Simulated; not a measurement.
# NbSi2: which structure is lowest

Which of 2 starting structures gives the lowest energy for NbSi2? Each is relaxed alike.

Method: DFT PBE, scalar-relativistic, plane waves, PAW.

## 1. The starting structure

Symmetry: P6_222, No. 180, hexagonal system. Conventional cell: a = 4.819 Å, b = 4.819 Å, c = 6.592 Å, α = 90.00°, β = 90.00°, γ = 120.00°. Nb (site symmetry 222) is surrounded by 10 Si at 2.62 to 2.84 Å. Si (site symmetry 2) is surrounded by 5 Si at 2.57 to 2.84 Å and 5 Nb at 2.62 to 2.84 Å.

Coordinates:

```cif
data_structure
_symmetry_space_group_name_H-M 'P6_222'
_symmetry_Int_Tables_number 180
_cell_length_a 4.8190
_cell_length_b 4.8190
_cell_length_c 6.5920
_cell_angle_alpha 90.000
_cell_angle_beta 90.000
_cell_angle_gamma 120.000
_cell_volume 132.58
loop_
_atom_site_label
_atom_site_type_symbol
_atom_site_symmetry_multiplicity
_atom_site_Wyckoff_symbol
_atom_site_fract_x
_atom_site_fract_y
_atom_site_fract_z
_atom_site_occupancy
Nb1 Nb 3 d 0.50000 0.00000 0.50000 1
Si1 Si 6 j 0.15990 0.31980 0.50000 1
```

This is candidate A: structure reported for this formula (P6_222, No. 180).

## 2. A first look at the start (candidate A)

input.yaml

```yaml
crystal:
  lattice:
    - [4.8190015498, 0.0, 0.0]
    - [-2.4095007749, 4.173377763, 0.0]
    - [0.0, 0.0, 6.592]
  atoms:
    - { symbol: Nb, position: [0.5, 0.0, 0.5] }
    - { symbol: Nb, position: [0.5, 0.5, 0.8333333333] }
    - { symbol: Nb, position: [0.0, 0.5, 0.1666666667] }
    - { symbol: Si, position: [0.1599, 0.3198, 0.5] }
    - { symbol: Si, position: [0.8401, 0.1599, 0.8333333333] }
    - { symbol: Si, position: [0.6802, 0.8401, 0.1666666667] }
    - { symbol: Si, position: [0.8401, 0.6802, 0.5] }
    - { symbol: Si, position: [0.1599, 0.8401, 0.8333333333] }
    - { symbol: Si, position: [0.3198, 0.1599, 0.1666666667] }
basis:
  ecutwfc: 420
kpoints:
  mp_grid: { grid: [6, 6, 4] }
hamiltonian:
  xc: pbe
scf:
  occupations: { method: gaussian, width: 0.1 }
  lower_state_search: "off"
output:
  forces: true
  stress: true
  eigenvalues: true
```

The run is started by

```console
$ dft run input.yaml --threads 1 --pin off --max-ram 2560MiB --backend cpu --events-out ev --progress --plain --runs-dir out
```

Output (excerpt; [...] marks lines left out):

```text
[...]
SCF converged after 6 iterations
Free energy (F): -17476.735111 eV
[...]
E sigma→0 (E₀):  -17476.725367 eV
Entropy (-TS):   -0.019488 eV (-2.165 meV/atom)
Fermi energy:    14.339080 eV
[...]
--- Forces (eV/Å), atoms counted from 1 ---
  atom   1  Nb    -0.00000000    -0.00000000    -0.00000000
  atom   2  Nb    -0.00000000    -0.00000000    -0.00000000
  atom   3  Nb     0.00000000     0.00000000     0.00000000
  atom   4  Si     0.00000000    -0.04856655    -0.00000000
  atom   5  Si     0.04205987    -0.02428328    -0.00000000
  atom   6  Si     0.04205987     0.02428328     0.00000000
  atom   7  Si     0.00000000     0.04856655     0.00000000
  atom   8  Si    -0.04205987     0.02428328    -0.00000000
[...]
--- Stress (GPa, compression-positive) ---
       -0.554809       0.000000       0.000000
        0.000000      -0.554809       0.000000
       -0.000000       0.000000       1.761981
  P = ⅓ Tr σ = 0.2175 GPa (2.175 kbar)
--- Band table (eV; the first three rows and the last of 21) ---
[...]
```

It took 9.6 s on 1 thread of Arm Neoverse V1, shared host; peak memory 0.37 GiB.

The probe gives pressure 0.2 GPa, largest force 0.05 eV/Å, gap on this mesh none (metal). The gap decides the next run's mesh: 12×12×6 points.

## 3. The relaxation (candidate A)

Edit input.yaml of step 2 so:

```diff
@@ -18,3 +18,3 @@
 kpoints:
-  mp_grid: { grid: [6, 6, 4] }
+  mp_grid: { grid: [12, 12, 6] }
 hamiltonian:
@@ -23,3 +23,2 @@
   occupations: { method: gaussian, width: 0.1 }
-  lower_state_search: "off"
 output:
@@ -28 +27,6 @@
   eigenvalues: true
+relax:
+  adjacent_minimum: "off"
+  f_tol: 0.01
+  max_steps: 80
+  cell: { stress_tol: 0.05 }
```

The run is started by

```console
$ dft run input.yaml --threads 1 --pin off --max-ram 2560MiB --backend cpu --events-out ev --progress --plain --runs-dir out
```

Output:

```text
Warning: RAYON_NUM_THREADS=1 ignored (pool sized by the plan → 1); use --threads N
Engine: dft, aarch64-unknown-linux-gnu
Pseudopotentials: kind: paw
Pseudopotential: Nb, paw, valence charge 13, recommended cutoff 420 eV (normal), Nb.paw
Pseudopotential: Si, paw, valence charge 4, recommended cutoff 420 eV (normal), Si.paw
Functional definition: PBE
  parameter kappa = 0.804
  parameter beta = 0.06672455060314922
  exchange = pbe_x(kappa = kappa, mu = beta*pi^2/3)
  correlation = pbe_c(beta = beta)
Crystal: 9 atoms, lattice volume = 132.575 Å³
Basis set: ecut = 420 eV, 2555 PW (Γ), exchange–correlation on 72×72×90 points (8 copies of the dense FFT grid, shifted against one another)
Bands: 41, of which v1, the nominal top of the filled ones, is band 32 counted from 1 (31 counted from 0)
Symmetry: 12 space group operations
Space group: P6222 (ITA 180), of the structure as read, at distance tolerance 5.1e-5 Å
k-points: 76 of 864 (time reversal used)
Non-local potential: Nb, projectors of the file, l = 0: 3, l = 1: 2, l = 2: 2, l = 3: 1
Non-local potential: Si, projectors of the file, l = 0: 2, l = 1: 2, l = 2: 2
PAW form: soft (Blöchl's): semilocal exchange-correlation on the pseudo side does not see the compensation charge
PAW one-centre angular grid: Nb, 590 points (default); XC on 64 Gauss nodes
PAW one-centre angular grid: Si, 110 points (default); XC on 64 Gauss nodes
Initial density: superposition of atomic densities (neutral atoms: chi_scale 0, normalization atom), corrected by the library's trained network
Initial wavefunctions: pseudopotential atomic-orbital guess
Functional: x = pbe(κ = 0.804, μ = 0.2195149727645171), c = pbe(β = 0.06672455060314922)
SCF iter   1: F=—  HF=-17476.732023 eV  |F-HF|=—  |Δ(HF+E_count)|=         —  Δρ=4.18e-3  dr2=1.31e-2  ethr=1.77e-3  ⟨swp⟩=7.0  Hψ=14438  notcnv=0
preconditioner: auto → Kerker (q_TF=auto, 2.410 Å⁻¹)  [metal: Δε(μ)=0.028 eV  Ē_g=6.883 eV  σ=0.100 eV  W_gap=0.15  n_scr=22 (ndim 8)  ℏωp=20.1 eV  f_vac=0.000  D(μ)=3.85/eV (n_scr^D=22)]
SCF iter   2: F=—  HF=-17476.732997 eV  |F-HF|=—  |Δ(HF+E_count)|=   9.74e-4  Δρ=2.40e-3  dr2=4.20e-3  ethr=2.07e-5  ⟨swp⟩=1.5  Hψ=3774  notcnv=0
SCF iter   3: F=—  HF=-17476.733728 eV  |F-HF|=—  |Δ(HF+E_count)|=   7.31e-4  Δρ=3.47e-4  dr2=1.96e-4  ethr=6.66e-6  ⟨swp⟩=2.5  Hψ=4377  notcnv=0
SCF iter   4: F=—  HF=-17476.733704 eV  |F-HF|=—  |Δ(HF+E_count)|=   2.36e-5  Δρ=1.04e-4  dr2=1.53e-5  ethr=3.10e-7  ⟨swp⟩=2.5  Hψ=4156  notcnv=0
SCF iter   5: F=—  HF=-17476.733674 eV  |F-HF|=—  |Δ(HF+E_count)|=   3.10e-5  Δρ=1.59e-5  dr2=3.17e-7  ethr=2.43e-8  ⟨swp⟩=2.0  Hψ=4223  notcnv=0
SCF iter   6: F=-17476.733673 eV  HF=-17476.733673 eV  |F-HF|=2.54e-9  |Δ(HF+E_count)|=   1.88e-8  Δρ=2.70e-6  dr2=8.94e-9  ethr=1.59e-10  ⟨swp⟩=9.1  Hψ=13145  notcnv=0
SCF 1 converged in 6 iterations: F = -17476.733673 eV  dr2 = 8.94e-9
relax step   1: F+E_penalty+E_count = -17476.73367348 eV  Δ(F+E_penalty+E_count) = +0.000e0 eV  max|allowed force component| = 8.306e-2 eV/Å  Δτ_max = 0.0000 Å  P = +0.216 GPa  Ω = 132.575 Å³  (6 SCF iters, dr2 threshold 1.00e-7 eV, accepted)
Crystal: 9 atoms, lattice volume = 132.708 Å³
Initial density: handed on by an earlier stage of this run
Initial wavefunctions: those handed on with the density
iter 1 solved again at ethr=1.80e-6 eV; its pass at ethr=3.10e-3 eV (dr2=1.13e-3 eV) is discarded
SCF iter   1: F=—  HF=-17476.737493 eV  |F-HF|=—  |Δ(HF+E_count)|=         —  Δρ=9.05e-4  dr2=1.56e-3  ethr=1.80e-6  ⟨swp⟩=2.5  Hψ=14519  notcnv=0
preconditioner: auto → Kerker (q_TF=auto, 2.410 Å⁻¹)  [metal: Δε(μ)=0.025 eV  Ē_g=6.881 eV  σ=0.100 eV  W_gap=0.14  n_scr=22 (ndim 8)  ℏωp=20.1 eV  f_vac=0.000  D(μ)=3.86/eV (n_scr^D=22)]
SCF iter   2: F=—  HF=-17476.737154 eV  |F-HF|=—  |Δ(HF+E_count)|=   3.39e-4  Δρ=5.14e-4  dr2=5.24e-4  ethr=1.80e-6  ⟨swp⟩=1.0  Hψ=3118  notcnv=0
SCF iter   3: F=—  HF=-17476.736908 eV  |F-HF|=—  |Δ(HF+E_count)|=   2.46e-4  Δρ=6.04e-5  dr2=7.30e-6  ethr=8.31e-7  ⟨swp⟩=2.1  Hψ=4318  notcnv=0
iter 4 did not close the SCF: its close was put off for the readings that it lacked (scf_convergence_deferred on its scf_iter line)
SCF iter   4: F=-17476.736905 eV  HF=-17476.736905 eV  |F-HF|=3.04e-8  |Δ(HF+E_count)|=   2.56e-6  Δρ=1.34e-5  dr2=1.66e-7  ethr=1.16e-8  ⟨swp⟩=2.0  Hψ=4555  notcnv=0
iter 5 did not close the SCF: its close was put off for the readings that it lacked (scf_convergence_deferred on its scf_iter line)
SCF iter   5: F=-17476.736905 eV  HF=-17476.736905 eV  |F-HF|=3.24e-9  |Δ(HF+E_count)|=   3.47e-9  Δρ=2.60e-6  dr2=8.61e-9  ethr=2.63e-10  ⟨swp⟩=2.8  Hψ=5256  notcnv=0
SCF iter   6: F=-17476.736905 eV  HF=-17476.736905 eV  |F-HF|=2.91e-10  |Δ(HF+E_count)|=   1.11e-9  Δρ=5.45e-7  dr2=5.26e-10  ethr=1.37e-11  ⟨swp⟩=2.0  Hψ=9122  notcnv=0
SCF 2 converged in 6 iterations: F = -17476.736905 eV  dr2 = 5.26e-10
relax step   2: F+E_penalty+E_count = -17476.73690538 eV  Δ(F+E_penalty+E_count) = -3.232e-3 eV  max|allowed force component| = 1.641e-2 eV/Å  Δτ_max = 0.0065 Å  P = -0.119 GPa  Ω = 132.708 Å³  energy of the carried Pulay correction = -2.736e-5 eV  (6 SCF iters, dr2 threshold 9.00e-7 eV, accepted)
Crystal: 9 atoms, lattice volume = 132.668 Å³
iter 1 solved again at ethr=1.04e-7 eV; its pass at ethr=3.10e-3 eV (dr2=6.57e-5 eV) is discarded
SCF iter   1: F=—  HF=-17476.737514 eV  |F-HF|=—  |Δ(HF+E_count)|=         —  Δρ=2.53e-4  dr2=1.02e-4  ethr=1.04e-7  ⟨swp⟩=3.0  Hψ=15654  notcnv=0
preconditioner: auto → Kerker (q_TF=auto, 2.410 Å⁻¹)  [metal: Δε(μ)=0.022 eV  Ē_g=6.882 eV  σ=0.100 eV  W_gap=0.12  n_scr=22 (ndim 8)  ℏωp=20.1 eV  f_vac=0.000  D(μ)=3.85/eV (n_scr^D=22)]
SCF iter   2: F=—  HF=-17476.737439 eV  |F-HF|=—  |Δ(HF+E_count)|=   7.51e-5  Δρ=1.46e-4  dr2=3.59e-5  ethr=1.04e-7  ⟨swp⟩=1.0  Hψ=3156  notcnv=0
iter 3 did not close the SCF: its close was put off for the readings that it lacked (scf_convergence_deferred on its scf_iter line)
SCF iter   3: F=-17476.737426 eV  HF=-17476.737426 eV  |F-HF|=5.71e-8  |Δ(HF+E_count)|=   1.25e-5  Δρ=1.46e-5  dr2=1.87e-7  ethr=5.70e-8  ⟨swp⟩=2.2  Hψ=4472  notcnv=0
iter 4 did not close the SCF: its close was put off for the readings that it lacked (scf_convergence_deferred on its scf_iter line)
SCF iter   4: F=-17476.737426 eV  HF=-17476.737426 eV  |F-HF|=8.22e-10  |Δ(HF+E_count)|=   1.34e-8  Δρ=2.46e-6  dr2=6.40e-9  ethr=2.97e-10  ⟨swp⟩=2.2  Hψ=5438  notcnv=0
iter 5 did not close the SCF: its close was put off for the readings that it lacked (scf_convergence_deferred on its scf_iter line)
SCF iter   5: F=-17476.737426 eV  HF=-17476.737426 eV  |F-HF|=6.18e-11  |Δ(HF+E_count)|=  6.18e-11  Δρ=5.10e-7  dr2=3.29e-10  ethr=1.02e-11  ⟨swp⟩=2.4  Hψ=4758  notcnv=0
SCF iter   6: F=-17476.737426 eV  HF=-17476.737426 eV  |F-HF|=3.64e-12  |Δ(HF+E_count)|=  1.82e-11  Δρ=9.30e-8  dr2=1.16e-11  ethr=1.00e-12  ⟨swp⟩=1.2  Hψ=6819  notcnv=0
SCF 3 converged in 6 iterations: F = -17476.737426 eV  dr2 = 1.16e-11
relax step   3: F+E_penalty+E_count = -17476.73742642 eV  Δ(F+E_penalty+E_count) = -5.210e-4 eV  max|allowed force component| = 1.292e-3 eV/Å  Δτ_max = 0.0009 Å  P = -0.021 GPa  Ω = 132.668 Å³  energy of the carried Pulay correction = -1.923e-5 eV  (6 SCF iters, dr2 threshold 9.00e-7 eV, accepted)
Initial wavefunctions: pseudopotential atomic-orbital guess (no wavefunctions were taken with the density)
iter 1 solved again at ethr=2.85e-7 eV; its pass at ethr=3.10e-3 eV (dr2=1.80e-4 eV) is discarded
SCF iter   1: F=—  HF=-17476.737488 eV  |F-HF|=—  |Δ(HF+E_count)|=         —  Δρ=8.42e-6  dr2=8.72e-9  ethr=2.85e-7  ⟨swp⟩=2.9  Hψ=20956  notcnv=0
eigensolver tolerance schedule: the retry pair's looser diagonalisation over-reported the residual by 20597.60 of it (diagonalisation noise at an unbounded share of the residual, at the tolerance the schedule requests for it); recorded, not acted on — ethr = c·dr2/N_el stays at c = 1.0e-1
preconditioner: auto → Kerker (q_TF=auto, 2.410 Å⁻¹)  [metal: Δε(μ)=0.021 eV  Ē_g=6.882 eV  σ=0.100 eV  W_gap=0.12  n_scr=22 (ndim 8)  ℏωp=20.1 eV  f_vac=0.000  D(μ)=3.85/eV (n_scr^D=22)]
SCF iter   2: F=—  HF=-17476.737436 eV  |F-HF|=—  |Δ(HF+E_count)|=   5.19e-5  Δρ=4.23e-6  dr2=1.91e-9  ethr=1.38e-11  ⟨swp⟩=3.0  Hψ=6991  notcnv=0
SCF iter   3: F=—  HF=-17476.737436 eV  |F-HF|=—  |Δ(HF+E_count)|=   2.69e-8  Δρ=2.03e-6  dr2=4.73e-10  ethr=3.03e-12  ⟨swp⟩=1.0  Hψ=3116  notcnv=0
iter 4 did not close the SCF: its close was put off for the readings that it lacked (scf_convergence_deferred on its scf_iter line)
SCF iter   4: F=-17476.737436 eV  HF=-17476.737436 eV  |F-HF|=7.28e-12  |Δ(HF+E_count)|=   7.79e-9  Δρ=1.01e-7  dr2=8.94e-12  ethr=1.00e-12  ⟨swp⟩=2.5  Hψ=5295  notcnv=0
iter 5 did not close the SCF: its close was put off for the readings that it lacked (scf_convergence_deferred on its scf_iter line)
SCF iter   5: F=-17476.737436 eV  HF=-17476.737436 eV  |F-HF|=3.64e-12  |Δ(HF+E_count)|=  3.64e-12  Δρ=3.88e-8  dr2=1.49e-12  ethr=1.00e-12  ⟨swp⟩=1.0  Hψ=3116  notcnv=0
iter 6 did not close the SCF: its close was put off for the readings that it lacked (scf_convergence_deferred on its scf_iter line)
SCF iter   6: F=-17476.737436 eV  HF=-17476.737436 eV  |F-HF|=3.64e-12  |Δ(HF+E_count)|=  3.64e-12  Δρ=1.68e-8  dr2=2.72e-13  ethr=1.00e-12  ⟨swp⟩=1.0  Hψ=3116  notcnv=0
iter 7 did not close the SCF: its close was put off for the readings that it lacked (scf_convergence_deferred on its scf_iter line)
SCF iter   7: F=-17476.737436 eV  HF=-17476.737436 eV  |F-HF|=7.28e-12  |Δ(HF+E_count)|=    0.00e0  Δρ=6.11e-9  dr2=3.37e-14  ethr=1.00e-12  ⟨swp⟩=1.0  Hψ=3116  notcnv=0
SCF iter   8: F=-17476.737436 eV  HF=-17476.737436 eV  |F-HF|=7.28e-12  |Δ(HF+E_count)|=  7.28e-12  Δρ=1.29e-9  dr2=1.44e-15  ethr=1.00e-12  ⟨swp⟩=1.4  Hψ=7008  notcnv=0
SCF 4 converged in 8 iterations: F = -17476.737436 eV  dr2 = 1.44e-15
relax step   4: F+E_penalty+E_count = -17476.73743630 eV  Δ(F+E_penalty+E_count) = -9.887e-6 eV  max|allowed force component| = 1.297e-3 eV/Å  Δτ_max = 0.0000 Å  P = -0.021 GPa  Ω = 132.668 Å³  stress off target by 2.95e-2 GPa  SCF on the basis re-selected at this cell (its energy is not comparable with the rows above)  (8 SCF iters)
basis re-selected at this cell: Δ(F+E_penalty+E_count) = -9.887e-6 eV, ΔP = -0.000 GPa vs the last step (what re-selecting the basis moved, of the pressure what is left beyond the Pulay correction that the steps carried, after the strain that the cell walked since its last selection, with what the two solves' SCF thresholds leave and, on support functions, any second-order correction that the steps lacked; it is no measure of the basis error at this ecutwfc). This SCF's stress stands 2.95e-2 GPa from its target on what of the cell is left free (relax.cell.stress_tol is 5.00e-2 GPa) and its largest allowed force component is 1.30e-3 eV/Å (relax.f_tol is 1.00e-2 eV/Å): within both
SCF converged after 8 iterations
Free energy (F): -17476.737436 eV
Harris-Foulkes:  -17476.737436 eV  (|F-HF|=7.28e-12)
Internal energy: -17476.718172 eV  (E = F + TS)
E sigma→0 (E₀):  -17476.727804 eV
Entropy (-TS):   -0.019264 eV (-2.140 meV/atom)
Fermi energy:    14.336573 eV
--- Per-component energies (eV) ---
  E_band       = -155.017268
  E_kinetic    = 1441.446836
  E_local      = -2815.093912  (includes V_loc(G=0)·N_el)
  E_nonlocal   = 508.456190
  E_hartree    = 989.423377
  E_xc         = -867.729039
  E_vxc        = -933.090306  (∫ρ·V_xc dr)
  E_paw        = -12295.370646  (= ΣΔE_a)
  E_vpaw       = -335.582893  (= ΣTr[D̂ρ^β])
  E_aug_tail   = 0.000063  (compensation charges beyond the density's cutoff)
  E_ewald      = -4437.851043
  E_smearing   = -0.019264  (= −TS)
  E_closure    = 0.000000  (closes the sum)
  Σ components = -17476.737436   (vs F -17476.737436, Δ=0.00e0)
--- Forces (eV/Å), atoms counted from 1 ---
  atom   1  Nb     0.00000000     0.00000000     0.00000000
  atom   2  Nb     0.00000000     0.00000000    -0.00000000
  atom   3  Nb     0.00000000    -0.00000000     0.00000000
  atom   4  Si    -0.00000000    -0.00129683    -0.00000000
  atom   5  Si     0.00112308    -0.00064841     0.00000000
  atom   6  Si     0.00112308     0.00064841    -0.00000000
  atom   7  Si     0.00000000     0.00129683     0.00000000
  atom   8  Si    -0.00112308     0.00064841    -0.00000000
  atom   9  Si    -0.00112308    -0.00064841     0.00000000
  max |Σ_I F_I| component: 7.41e-17 eV/Å
--- Stress (GPa, compression-positive) ---
       -0.016128      -0.000000      -0.000000
       -0.000000      -0.016128       0.000000
       -0.000000       0.000000      -0.029525
  P = ⅓ Tr σ = -0.0206 GPa (-0.206 kbar)
--- Band table (eV; the first three rows and the last of 76) ---
  k-point 0: bands = ["-40.2956", "-40.2603", "-40.2603", "-16.5386", "-16.5386", "-16.5316", "-16.4701", "-16.4701", "-16.3587", "-16.3516", "-16.3388", "-16.3388", "1.6742", "4.7503", "4.7503", "8.2165", "8.6140", "8.6140", "9.0308", "9.0308", "9.7825", "10.7566", "10.7566", "11.1590", "12.1279", "12.1279", "12.1302", "12.1302", "12.2010", "12.4163", "12.4163", "13.3035", "15.1081", "17.4750", "17.5183", "17.6383", "17.6383", "17.7841", "18.0104", "18.0104", "18.1602"]
  k-point 1: bands = ["-40.2942", "-40.2679", "-40.2541", "-16.5677", "-16.5263", "-16.5013", "-16.4760", "-16.4673", "-16.3608", "-16.3600", "-16.3600", "-16.3176", "1.7769", "3.9462", "5.5540", "8.3024", "8.3384", "8.8904", "8.9451", "9.3618", "9.7583", "9.9339", "10.6384", "10.9053", "11.9042", "12.1552", "12.2957", "12.3657", "12.4616", "12.5504", "12.8437", "13.2538", "15.3563", "17.2501", "17.5209", "17.6344", "17.7164", "17.7262", "17.8234", "17.9040", "17.9990"]
  k-point 2: bands = ["-40.2901", "-40.2761", "-40.2500", "-16.5861", "-16.5117", "-16.4808", "-16.4743", "-16.4597", "-16.3835", "-16.3722", "-16.3664", "-16.3027", "2.0790", "3.1994", "6.2877", "8.1589", "8.5436", "8.8172", "8.9312", "9.2697", "9.6791", "10.1038", "10.1624", "10.3849", "11.8047", "12.0188", "12.2694", "12.2829", "12.6961", "12.7480", "13.1356", "14.1365", "15.6731", "16.9810", "17.4113", "17.5771", "17.6652", "17.7058", "17.8788", "17.9137", "18.1230"]
  k-point 75: bands = ["-40.2833", "-40.2661", "-40.2661", "-16.5858", "-16.5618", "-16.5618", "-16.4419", "-16.4419", "-16.3894", "-16.3395", "-16.3395", "-16.3146", "4.2847", "4.2847", "4.8390", "5.9208", "5.9208", "7.3608", "9.4237", "9.8412", "9.8412", "10.2203", "11.8511", "11.8511", "12.0914", "12.1243", "12.1243", "12.2602", "13.6122", "13.6122", "14.1739", "14.1739", "15.1264", "16.3182", "16.4671", "16.4671", "17.1590", "17.1590", "17.4424", "17.6309", "17.6309"]
--- Relaxed structure (3 steps of the walk, 3 accepted, 1 SCFs on fresh bases) ---
  F+E_penalty+E_count = -17476.73743630 eV   max|allowed force component| = 1.297e-3 eV/Å   (the final SCF, on the basis selected at the relaxed cell)
  cell:  # Å, volume = 132.6683 Å³
    - [4.812393559274193, 7.280651144706874e-34, 5.460488358530155e-34]
    - [-2.4061967796370967, 4.167655075340065, 1.4732417190071924e-34]
    - [6.639556880535278e-34, 8.299446100669097e-34, 6.614760706371359]
  atoms:
    - { symbol: Nb, position: [0.5000000000000001, -4.618490437052586e-20, 0.5] }
    - { symbol: Nb, position: [0.5, 0.5, 0.8333333333333334] }
    - { symbol: Nb, position: [-5.551115123125783e-17, 0.5, 0.16666666666666666] }
    - { symbol: Si, position: [0.15922577464531554, 0.3184515492906311, 0.5] }
    - { symbol: Si, position: [0.8407742253546847, 0.15922577464531554, 0.8333333333333334] }
    - { symbol: Si, position: [0.6815484507093691, 0.8407742253546846, 0.16666666666666666] }
    - { symbol: Si, position: [0.8407742253546846, 0.6815484507093691, 0.5] }
    - { symbol: Si, position: [0.1592257746453154, 0.8407742253546846, 0.8333333333333334] }
    - { symbol: Si, position: [0.3184515492906311, 0.15922577464531554, 0.16666666666666666] }
```

It took 3.5 min on 1 thread of Arm Neoverse V1, shared host; peak memory 0.57 GiB.

Step by step:

| step | E - E(step 1) (eV/cell) | largest force component (eV/Å) | pressure (GPa) | volume (Å³) |
| --- | --- | --- | --- | --- |
| 1 | 0.0000 | 0.0831 | 0.22 | 132.58 |
| 2 | -0.0032 | 0.0164 | -0.12 | 132.71 |
| 3 | -0.0038 | 0.0013 | -0.02 | 132.67 |
| 4 | -0.0038 | 0.0013 | -0.02 | 132.67 |

Step 1 is the start. Step 4 repeats the geometry before it on a plane-wave basis chosen anew for that cell, so its energy need not be comparable with the rows above.

|  | before | after | change |
| --- | --- | --- | --- |
| a (Å) | 4.819 | 4.812 | -0.1 % |
| b (Å) | 4.819 | 4.812 | -0.1 % |
| c (Å) | 6.592 | 6.615 | +0.3 % |
| volume (Å³/atom) | 14.73 | 14.74 | +0.1 % |
| shortest distance (Å) | 2.571 | 2.574 | +0.1 % |
| space group (0.01 Å) | P6_222 | P6_222 | same |

Forces and stress were held to the start's 12 operations: a distortion of lower symmetry was not tested.

(Continued in part 2 of 3.)
